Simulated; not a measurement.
# NbCd3: stress in a strained cell

NbCd3 is deformed so: zz strain of -1 %. What stress and forces result, by LAPW, PAW and all-electron datasets made for the crystal?

Program: an electronic-structure code. Level of theory: DFT LDA, scalar-relativistic. These are calculated values, not measurements.

## Step 1: Starting point

It takes space group Pm-3m (No. 221, cubic). Conventional cell: a = 4.215 Å, b = 4.215 Å, c = 4.215 Å, α = 90.00°, β = 90.00°, γ = 90.00°. Around Nb (site symmetry m-3m) lie 12 Cd at 2.98 Å. Around Cd (site symmetry 4/mmm) lie 4 Nb at 2.98 Å and 8 Cd at 2.98 Å.

Structure file:

```cif
data_structure
_symmetry_space_group_name_H-M 'Pm-3m'
_symmetry_Int_Tables_number 221
_cell_length_a 4.2150
_cell_length_b 4.2150
_cell_length_c 4.2150
_cell_angle_alpha 90.000
_cell_angle_beta 90.000
_cell_angle_gamma 90.000
_cell_volume 74.88
loop_
_atom_site_label
_atom_site_type_symbol
_atom_site_symmetry_multiplicity
_atom_site_Wyckoff_symbol
_atom_site_fract_x
_atom_site_fract_y
_atom_site_fract_z
_atom_site_occupancy
Nb1 Nb 1 a 0.00000 0.00000 0.00000 1
Cd1 Cd 3 c 0.00000 0.50000 0.50000 1
```

The file gives the conventional cell by its symmetry; the runs use the cell typed in the input.

Atoms are numbered in the order of the input: Nb1, Cd2, Cd3, Cd4.

## Step 2: After the deformation

Space group Pm-3m before, P4/mmm after.

## Step 3: Full-potential LAPW

Contents of input.yaml:

```yaml
crystal:
  lattice:
    - [4.215, 0.0, 0.0]
    - [0.0, 4.215, 0.0]
    - [0.0, 0.0, 4.17285]
  atoms:
    - { symbol: Nb, position: [0.0, 0.0, 0.0] }
    - { symbol: Cd, position: [0.0, 0.5, 0.5] }
    - { symbol: Cd, position: [0.5, 0.0, 0.5] }
    - { symbol: Cd, position: [0.5, 0.5, 0.0] }
kpoints:
  mp_grid: { grid: [9, 9, 9] }
  band_path:
    path:
      - [0.0, 0.0, 0.0]
      - [0.0, 0.5, 0.0]
      - [0.5, 0.5, 0.0]
      - [0.0, 0.0, 0.0]
      - [0.0, 0.0, 0.5]
      - [0.0, 0.5, 0.5]
      - [0.5, 0.5, 0.5]
      - [0.0, 0.0, 0.5]
      - [0.0, 0.5, 0.0]
    npoints: 5
scf:
  occupations: { method: fermi_dirac, width: 0.08 }
hamiltonian:
  xc: lda
  pseudopotentials: { kind: all_electron, lapw: { basis_error: 0.0005 } }
output:
  forces: true
  stress: true
  eigenvalues: true
```

The run is started by

```sh
$ dft run input.yaml --threads 1 --pin off --max-ram 4096MiB --backend cpu --events-out ev --progress --plain --runs-dir out
```

Standard output:

```text
LAPW: plane waves up to 7.992 Å⁻¹, error target 5.0e-4 eV per atom; small_component_spin mean_spin; Nb in spheres of 1.483 Å, 29 of its electrons in bands, Dirac shells []; Cd in spheres of 1.483 Å, 20 of its electrons in bands, Dirac shells []
Engine: dft
Pseudopotentials: kind: all_electron
Pseudopotential: Nb, LAPW, valence charge 29, Koelling and Harmon's equation, gaussian nucleus
Pseudopotential: Cd, LAPW, valence charge 20, Koelling and Harmon's equation, gaussian nucleus
Functional definition: SPW92
  exchange = slater_x
  correlation = pw_c
Crystal: 4 atoms, lattice volume = 74.136 Å³
Basis set: ecut = 243.37025531032498 eV, 619 PW (Γ), exchange–correlation at level 2
Bands: 54, of which v1, the nominal top of the filled ones, is band 45 counted from 1 (44 counted from 0)
Symmetry: 16 space group operations
Space group: P4/mmm (ITA 123), of the structure as read, at distance tolerance 4.2e-5 Å
k-points: 75 of 729
Non-local potential: Nb, projectors of the file, none
Non-local potential: Cd, projectors of the file, none
Initial density: superposition of atomic densities (chi_scale 0.1, normalization cell, long waves kept (reshape's long-wave potential 0.00 eV rms))
Initial wavefunctions: plane waves of lowest kinetic energy (no species holds an atomic orbital)
Functional: x = slater, c = lda
iter 1 solved again at ethr=4.81e-4 eV; its pass at ethr=1.00e-1 eV (dr2=4.28e-1 eV) is discarded
SCF iter   1: F=—  HF=-560133.839292 eV  |F-HF|=—  |Δ(HF+E_count)|=         —  Δρ=2.38e-2  dr2=4.29e-1  ethr=4.81e-4  ⟨swp⟩=2.8  Hψ=25126  notcnv=0
preconditioner: auto → Kerker (q_TF=auto, 2.813 Å⁻¹)  [metal: Δε(μ)=0.016 eV  Ē_g=11.632 eV  σ=0.080 eV  W_gap=0.05  n_scr=26 (ndim 8)  ℏωp=27.6 eV  f_vac=0.000  D(μ)=1.19/eV (n_scr^D=6)]
SCF iter   2: F=—  HF=-560133.097304 eV  |F-HF|=—  |Δ(HF+E_count)|=   7.42e-1  Δρ=1.23e-2  dr2=2.90e-1  ethr=4.81e-4  ⟨swp⟩=2.1  Hψ=12455  notcnv=0
SCF iter   3: F=—  HF=-560133.010073 eV  |F-HF|=—  |Δ(HF+E_count)|=   8.72e-2  Δρ=9.56e-3  dr2=1.37e-1  ethr=3.26e-4  ⟨swp⟩=2.0  Hψ=11542  notcnv=0
SCF iter   4: F=—  HF=-560132.967508 eV  |F-HF|=—  |Δ(HF+E_count)|=         —  Δρ=4.37e-3  dr2=3.79e-2  ethr=1.54e-4  ⟨swp⟩=2.0  Hψ=11496  notcnv=0
the basis was enlarged: its passes take 354.6 KiB over the memory plan, 1 of 1 planned eigensolver slots
SCF iter   5: F=—  HF=-560132.961168 eV  |F-HF|=—  |Δ(HF+E_count)|=   6.34e-3  Δρ=2.09e-3  dr2=6.65e-3  ethr=4.26e-5  ⟨swp⟩=2.1  Hψ=11834  notcnv=0
iter 6 solved again at ethr=3.41e-7 eV; its pass at ethr=7.47e-6 eV (dr2=3.03e-4 eV) is discarded
SCF iter   6: F=—  HF=-560132.955905 eV  |F-HF|=—  |Δ(HF+E_count)|=   5.26e-3  Δρ=6.11e-4  dr2=3.03e-4  ethr=3.41e-7  ⟨swp⟩=2.0  Hψ=20010  notcnv=0
SCF iter   7: F=—  HF=-560132.955851 eV  |F-HF|=—  |Δ(HF+E_count)|=   5.47e-5  Δρ=2.68e-4  dr2=4.95e-5  ethr=3.41e-7  ⟨swp⟩=2.0  Hψ=11767  notcnv=0
SCF iter   8: F=—  HF=-560132.955859 eV  |F-HF|=—  |Δ(HF+E_count)|=   8.60e-6  Δρ=6.34e-5  dr2=6.77e-6  ethr=5.56e-8  ⟨swp⟩=2.0  Hψ=11767  notcnv=0
SCF iter   9: F=—  HF=-560132.955858 eV  |F-HF|=—  |Δ(HF+E_count)|=   1.38e-6  Δρ=2.18e-5  dr2=5.04e-7  ethr=7.61e-9  ⟨swp⟩=2.0  Hψ=11767  notcnv=0
SCF iter  10: F=—  HF=-560132.955858 eV  |F-HF|=—  |Δ(HF+E_count)|=   5.30e-8  Δρ=1.30e-5  dr2=1.96e-7  ethr=5.66e-10  ⟨swp⟩=2.0  Hψ=11767  notcnv=0
SCF iter  11: F=-560132.955858 eV  HF=-560132.955858 eV  |F-HF|=7.75e-8  |Δ(HF+E_count)|=   1.46e-7  Δρ=8.45e-6  dr2=9.71e-8  ethr=2.20e-10  ⟨swp⟩=2.0  Hψ=11767  notcnv=0
SCF 1 converged in 11 iterations: F = -560132.955858 eV  dr2 = 9.71e-8
NSCF: frozen V_eff on 41 k-points
SCF converged after 11 iterations
Free energy (F): -560132.955858 eV
Harris-Foulkes:  -560132.955858 eV  (|F-HF|=7.75e-8)
Internal energy: -560132.923580 eV  (E = F + TS)
E sigma→0 (E₀):  -560132.939719 eV
Entropy (-TS):   -0.032278 eV (-8.069 meV/atom)
Fermi energy:    18.330953 eV
--- Per-component energies (eV) ---
  E_band       = -4687.830924
  E_kinetic    = 585264.594319
  E_xc         = -15344.444942
  E_electrostatic = -1130053.072957  (all electrons and nuclei)
  E_smearing   = -0.032278  (= −TS)
  E_closure    = 0.000000  (closes the sum)
  E_atoms      = -560117.406279  (free atoms, spherical and without spin; not in F)
  Σ components = -560132.955858   (vs F -560132.955858, Δ=0.00e0)
  Basis errors (estimates in eV, not in F): energy 9.8e-5 per atom: plane waves 8.2e-5 (4.1e-5 summed), levels above the bands 2.3e-46, relativity 2.0e-9, radial functions 1.6e-5, core shells 7.5e-8; eigenvalues (radial functions only) 1.1e-6; not estimated: angular momenta, meshes, grids; target (lapw.basis_error) 5.0e-4; muffin-tin radii Nb 1.483 Å, Cd 1.483 Å
--- Forces (eV/Å), atoms counted from 1 ---
  atom   1  Nb    -0.00000000     0.00000000     0.00000000
  atom   2  Cd     0.00000000     0.00000000     0.00000000
  atom   3  Cd    -0.00000000    -0.00000000     0.00000000
  atom   4  Cd     0.00000000     0.00000000     0.00000000
  max |Σ_I F_I| component: 1.68e-30 eV/Å
--- Stress (GPa, compression-positive) ---
       -1.628109       0.000000       0.000000
        0.000000      -1.628109       0.000000
        0.000000       0.000000      -0.892400
  P = ⅓ Tr σ = -1.3829 GPa (-13.829 kbar)
--- Band table (eV; the first three rows and the last of 75) ---
  k-point 0: bands = ["-324.3865", "-324.3865", "-324.3848", "-174.6453", "-174.6441", "-174.6258", "-174.6241", "-174.6241", "-83.9282", "-83.9147", "-83.9113", "-45.1056", "-45.0937", "-45.0937", "-45.0449", "-45.0449", "-45.0372", "-45.0331", "-45.0315", "-45.0315", "-36.3878", "-12.5052", "-12.5052", "-12.4963", "8.6158", "8.8520", "8.8520", "8.8672", "9.1197", "9.1378", "9.5767", "9.9188", "9.9188", "9.9349", "10.3436", "10.3633", "10.7421", "10.8447", "10.8614", "10.8614", "17.3635", "17.4414", "18.4702", "18.4702", "18.6210", "19.6359", "19.6729", "19.6729", "23.9792", "24.2520", "24.3241", "25.8454", "25.8454", "25.9190"]
  k-point 1: bands = ["-324.3865", "-324.3865", "-324.3848", "-174.6453", "-174.6441", "-174.6258", "-174.6241", "-174.6241", "-83.9281", "-83.9148", "-83.9113", "-45.1046", "-45.0929", "-45.0929", "-45.0456", "-45.0456", "-45.0372", "-45.0342", "-45.0316", "-45.0316", "-36.3876", "-12.5053", "-12.5053", "-12.4995", "8.6647", "8.8864", "8.8955", "8.8955", "9.1653", "9.1682", "9.6967", "9.9145", "9.9289", "9.9289", "10.3316", "10.3461", "10.7108", "10.7813", "10.7813", "10.8448", "16.7897", "17.3760", "18.2775", "18.2775", "18.7862", "19.6239", "19.9516", "19.9516", "23.6675", "24.0262", "24.9905", "25.9633", "25.9633", "26.3652"]
  k-point 2: bands = ["-324.3865", "-324.3865", "-324.3848", "-174.6453", "-174.6441", "-174.6258", "-174.6241", "-174.6241", "-83.9279", "-83.9150", "-83.9113", "-45.1020", "-45.0908", "-45.0908", "-45.0476", "-45.0476", "-45.0373", "-45.0371", "-45.0318", "-45.0318", "-36.3873", "-12.5074", "-12.5057", "-12.5057", "8.7985", "8.9387", "9.0235", "9.0235", "9.2350", "9.3033", "9.8590", "9.9518", "9.9518", "9.9865", "10.3158", "10.3506", "10.5674", "10.5674", "10.6217", "10.8450", "15.5021", "17.4112", "17.9168", "17.9168", "19.0145", "19.5937", "20.6020", "20.6020", "22.7260", "24.0306", "25.8403", "25.8403", "26.6857", "26.7202"]
  k-point 74: bands = ["-324.3865", "-324.3865", "-324.3848", "-174.6453", "-174.6441", "-174.6258", "-174.6241", "-174.6241", "-83.9274", "-83.9135", "-83.9133", "-45.1262", "-45.0688", "-45.0677", "-45.0676", "-45.0610", "-45.0572", "-45.0252", "-45.0251", "-45.0191", "-36.3860", "-12.5202", "-12.5198", "-12.5136", "8.9915", "9.0002", "9.0256", "9.0361", "9.5395", "9.5668", "9.5972", "9.9290", "9.9751", "9.9836", "10.1098", "10.1279", "10.6836", "10.6904", "10.7431", "14.8959", "15.8642", "15.8995", "16.6199", "17.1752", "17.1955", "17.2629", "19.9357", "19.9627", "22.3537", "22.6695", "22.7257", "22.9950", "31.1434", "31.1985"]
```

It took 2.4 min on 1 thread of Arm Neoverse V1, shared host; peak memory 0.83 GiB.

Result: pressure -1.38 GPa; no gap.

## Step 4: PAW with frozen cores

Contents of input.yaml:

```yaml
crystal:
  lattice:
    - [4.215, 0.0, 0.0]
    - [0.0, 4.215, 0.0]
    - [0.0, 0.0, 4.17285]
  atoms:
    - { symbol: Nb, position: [0.0, 0.0, 0.0] }
    - { symbol: Cd, position: [0.0, 0.5, 0.5] }
    - { symbol: Cd, position: [0.5, 0.0, 0.5] }
    - { symbol: Cd, position: [0.5, 0.5, 0.0] }
kpoints:
  mp_grid: { grid: [9, 9, 9] }
scf:
  occupations: { method: fermi_dirac, width: 0.08 }
hamiltonian:
  xc: lda
  pseudopotentials: { kind: paw }
output:
  forces: true
  stress: true
  eigenvalues: true
  efg: { contact_densities: true }
```

The run is started by

```sh
$ dft run input.yaml --threads 1 --pin off --max-ram 4096MiB --backend cpu --events-out ev --progress --plain --runs-dir out
```

Standard output:

```text
Nb, Cd: output.efg is read without spin–orbit coupling, which moves field gradients at and beside such atoms by some per cent and up to a factor of two; PAW files take it under magnetization.noncollinear and magnetization.spin_orbit
Engine: dft
Pseudopotentials: kind: paw
Pseudopotential: Nb, paw, valence charge 13, recommended cutoff 420 eV (normal)
Pseudopotential: Cd, paw, valence charge 20, recommended cutoff 420 eV (normal)
Functional definition: SPW92
  exchange = slater_x
  correlation = pw_c
Crystal: 4 atoms, lattice volume = 74.136 Å³
Basis set: ecut = 420 eV, 1401 PW (Γ)
Bands: 44, of which v1, the nominal top of the filled ones, is band 37 counted from 1 (36 counted from 0)
Symmetry: 16 space group operations
Space group: P4/mmm (ITA 123), of the structure as read, at distance tolerance 4.2e-5 Å
k-points: 75 of 729
Non-local potential: Nb, projectors of the file, l = 0: 3, l = 1: 2, l = 2: 2, l = 3: 1
Non-local potential: Cd, projectors of the file, l = 0: 3, l = 1: 2, l = 2: 2, l = 3: 1
PAW form: soft (Blöchl's): semilocal exchange-correlation on the pseudo side does not see the compensation charge
PAW frozen core: Nb, regenerated for the run's functional, and the local potential with it (the file was generated under x = pbe(κ = 0.804, μ = 0.2195149727645171), c = pbe(β = 0.06672455060314922))
PAW frozen core: Cd, regenerated for the run's functional, and the local potential with it (the file was generated under x = pbe(κ = 0.804, μ = 0.2195149727645171), c = pbe(β = 0.06672455060314922))
PAW one-centre angular grid: Nb, 590 points (default); XC on 64 Gauss nodes
PAW one-centre angular grid: Cd, 590 points (default); XC on 64 Gauss nodes
Initial density: superposition of atomic densities (neutral atoms: chi_scale 0, normalization atom), corrected by the library's trained network
Initial wavefunctions: pseudopotential atomic-orbital guess
Functional: x = slater, c = lda
SCF iter   1: F=—  HF=-28796.013650 eV  |F-HF|=—  |Δ(HF+E_count)|=         —  Δρ=1.20e-2  dr2=1.22e-1  ethr=1.77e-3  ⟨swp⟩=6.2  Hψ=11156  notcnv=0
preconditioner: auto → Kerker (q_TF=auto, 2.721 Å⁻¹)  [metal: Δε(μ)=0.020 eV  Ē_g=10.857 eV  σ=0.080 eV  W_gap=0.06  n_scr=26 (ndim 8)  ℏωp=27.6 eV  f_vac=0.000  D(μ)=1.35/eV (n_scr^D=6)]
SCF iter   2: F=—  HF=-28795.987451 eV  |F-HF|=—  |Δ(HF+E_count)|=   2.62e-2  Δρ=4.59e-3  dr2=1.95e-2  ethr=1.68e-4  ⟨swp⟩=2.7  Hψ=5529  notcnv=0  defer=37
SCF iter   3: F=—  HF=-28795.982912 eV  |F-HF|=—  |Δ(HF+E_count)|=   4.54e-3  Δρ=1.22e-3  dr2=1.61e-3  ethr=2.68e-5  ⟨swp⟩=2.5  Hψ=4713  notcnv=0  defer=37
SCF iter   4: F=—  HF=-28795.982429 eV  |F-HF|=—  |Δ(HF+E_count)|=   4.82e-4  Δρ=3.90e-4  dr2=3.05e-4  ethr=2.21e-6  ⟨swp⟩=2.0  Hψ=4991  notcnv=0  defer=37
SCF iter   5: F=—  HF=-28795.982351 eV  |F-HF|=—  |Δ(HF+E_count)|=   7.85e-5  Δρ=1.76e-4  dr2=3.31e-5  ethr=4.18e-7  ⟨swp⟩=2.1  Hψ=3822  notcnv=0  defer=37
SCF iter   6: F=—  HF=-28795.982362 eV  |F-HF|=—  |Δ(HF+E_count)|=   1.08e-5  Δρ=3.88e-5  dr2=1.59e-6  ethr=4.53e-8  ⟨swp⟩=2.0  Hψ=4754  notcnv=0  defer=37
SCF iter   7: F=-28795.982361 eV  HF=-28795.982361 eV  |F-HF|=5.29e-9  |Δ(HF+E_count)|=   2.49e-7  Δρ=8.52e-6  dr2=4.99e-8  ethr=1.37e-10  ⟨swp⟩=6.3  Hψ=12791  notcnv=0
SCF 1 converged in 7 iterations: F = -28795.982361 eV  dr2 = 4.99e-8
SCF converged after 7 iterations
Free energy (F): -28795.982361 eV
Harris-Foulkes:  -28795.982361 eV  (|F-HF|=5.29e-9)
Internal energy: -28795.950053 eV  (E = F + TS)
E sigma→0 (E₀):  -28795.966207 eV
Entropy (-TS):   -0.032309 eV (-8.077 meV/atom)
Fermi energy:    16.812372 eV
--- Per-component energies (eV) ---
  E_band       = -1106.987148
  E_kinetic    = 1911.496840
  E_local      = -9016.861464  (includes V_loc(G=0)·N_el)
  E_nonlocal   = 241.465527
  E_hartree    = 4180.949640
  E_xc         = -704.676729
  E_vxc        = -881.670786  (∫ρ·V_xc dr)
  E_paw        = -14800.394066  (= ΣΔE_a)
  E_vpaw       = -1723.323105  (= ΣTr[D̂ρ^β])
  E_aug_tail   = 0.000042  (compensation charges beyond the density's cutoff)
  E_ewald      = -10610.655245
  E_core_change = 2.725401  (= ΣΔE_core)
  E_smearing   = -0.032309  (= −TS)
  E_closure    = 0.000000  (closes the sum)
  Σ components = -28795.982361   (vs F -28795.982361, Δ=0.00e0)
--- Forces (eV/Å), atoms counted from 1 ---
  atom   1  Nb    -0.00000000     0.00000000     0.00000000
  atom   2  Cd     0.00000000     0.00000000     0.00000000
  atom   3  Cd     0.00000000    -0.00000000     0.00000000
  atom   4  Cd     0.00000000     0.00000000     0.00000000
  max |Σ_I F_I| component: 3.28e-28 eV/Å
--- Stress (GPa, compression-positive) ---
       -1.639345       0.000000       0.000000
        0.000000      -1.639345       0.000000
        0.000000       0.000000      -0.903587
  P = ⅓ Tr σ = -1.3941 GPa (-13.941 kbar)
--- PAW observables at the nuclei: V_zz in 10²¹ V/m², potentials from the cell's mean, atoms counted from 1 ---
  atom   1  Nb V_zz =    -0.428683   η = 0.0000   by run symmetry: allowed
            electrostatic potential = -6142.966049 V   contact ρ = 538554.279604 e/Å³
  atom   2  Cd V_zz =   +11.448886   η = 0.0166   by run symmetry: allowed
            electrostatic potential = -7713.558420 V   contact ρ = 1031767.768022 e/Å³
  atom   3  Cd V_zz =   +11.448886   η = 0.0166   by run symmetry: allowed
            electrostatic potential = -7713.558420 V   contact ρ = 1031767.768022 e/Å³
  atom   4  Cd V_zz =   +11.520707   η = 0.0000   by run symmetry: allowed
            electrostatic potential = -7713.542432 V   contact ρ = 1031767.453854 e/Å³
--- Band table (eV; the first three rows and the last of 75) ---
  k-point 0: bands = ["-85.4869", "-85.4734", "-85.4700", "-46.6545", "-46.6420", "-46.6420", "-46.5907", "-46.5907", "-46.5827", "-46.5793", "-46.5774", "-46.5774", "-37.9134", "-14.0329", "-14.0329", "-14.0240", "7.0934", "7.3303", "7.3303", "7.3457", "7.5999", "7.6179", "8.0592", "8.3964", "8.3964", "8.4126", "8.8181", "8.8376", "9.2192", "9.3189", "9.3354", "9.3354", "15.8430", "15.9209", "16.9537", "16.9537", "17.1045", "18.1151", "18.1521", "18.1521", "22.4560", "22.7316", "22.8034", "24.3297"]
  k-point 1: bands = ["-85.4868", "-85.4734", "-85.4700", "-46.6535", "-46.6412", "-46.6412", "-46.5914", "-46.5914", "-46.5828", "-46.5803", "-46.5775", "-46.5775", "-37.9133", "-14.0330", "-14.0330", "-14.0271", "7.1422", "7.3648", "7.3738", "7.3738", "7.6454", "7.6483", "8.1792", "8.3922", "8.4065", "8.4065", "8.8061", "8.8206", "9.1880", "9.2555", "9.2555", "9.3190", "15.2707", "15.8557", "16.7602", "16.7602", "17.2679", "18.1032", "18.4316", "18.4316", "22.1487", "22.5039", "23.4692", "24.4470"]
  k-point 2: bands = ["-85.4865", "-85.4737", "-85.4700", "-46.6510", "-46.6392", "-46.6392", "-46.5932", "-46.5932", "-46.5830", "-46.5829", "-46.5776", "-46.5776", "-37.9129", "-14.0350", "-14.0334", "-14.0334", "7.2759", "7.4169", "7.5015", "7.5015", "7.7149", "7.7832", "8.3370", "8.4293", "8.4293", "8.4672", "8.7924", "8.8251", "9.0423", "9.0423", "9.0990", "9.3192", "13.9840", "15.8912", "16.3989", "16.3989", "17.4954", "18.0732", "19.0826", "19.0826", "21.2083", "22.5086", "24.3224", "24.3224"]
  k-point 74: bands = ["-85.4861", "-85.4721", "-85.4720", "-46.6754", "-46.6182", "-46.6130", "-46.6130", "-46.6103", "-46.6025", "-46.5708", "-46.5707", "-46.5645", "-37.9116", "-14.0479", "-14.0476", "-14.0412", "7.4701", "7.4793", "7.5036", "7.5141", "8.0176", "8.0449", "8.0753", "8.4044", "8.4504", "8.4590", "8.5874", "8.6055", "9.1593", "9.1660", "9.2186", "13.3770", "14.3438", "14.3791", "15.1020", "15.6582", "15.6786", "15.7445", "18.4154", "18.4425", "20.8331", "21.1486", "21.2047", "21.4741"]
```

It took 15 s on 1 thread of Arm Neoverse V1, shared host; peak memory 0.48 GiB.

Read from it: pressure -1.39 GPa; no gap; Vzz Nb1 -0.43 (η = 0.00), Cd2 11.45 (η = 0.02), Cd4 11.52 (η = 0.00) (10²¹ V/m²).

(Part 1 of 2 ends here.)
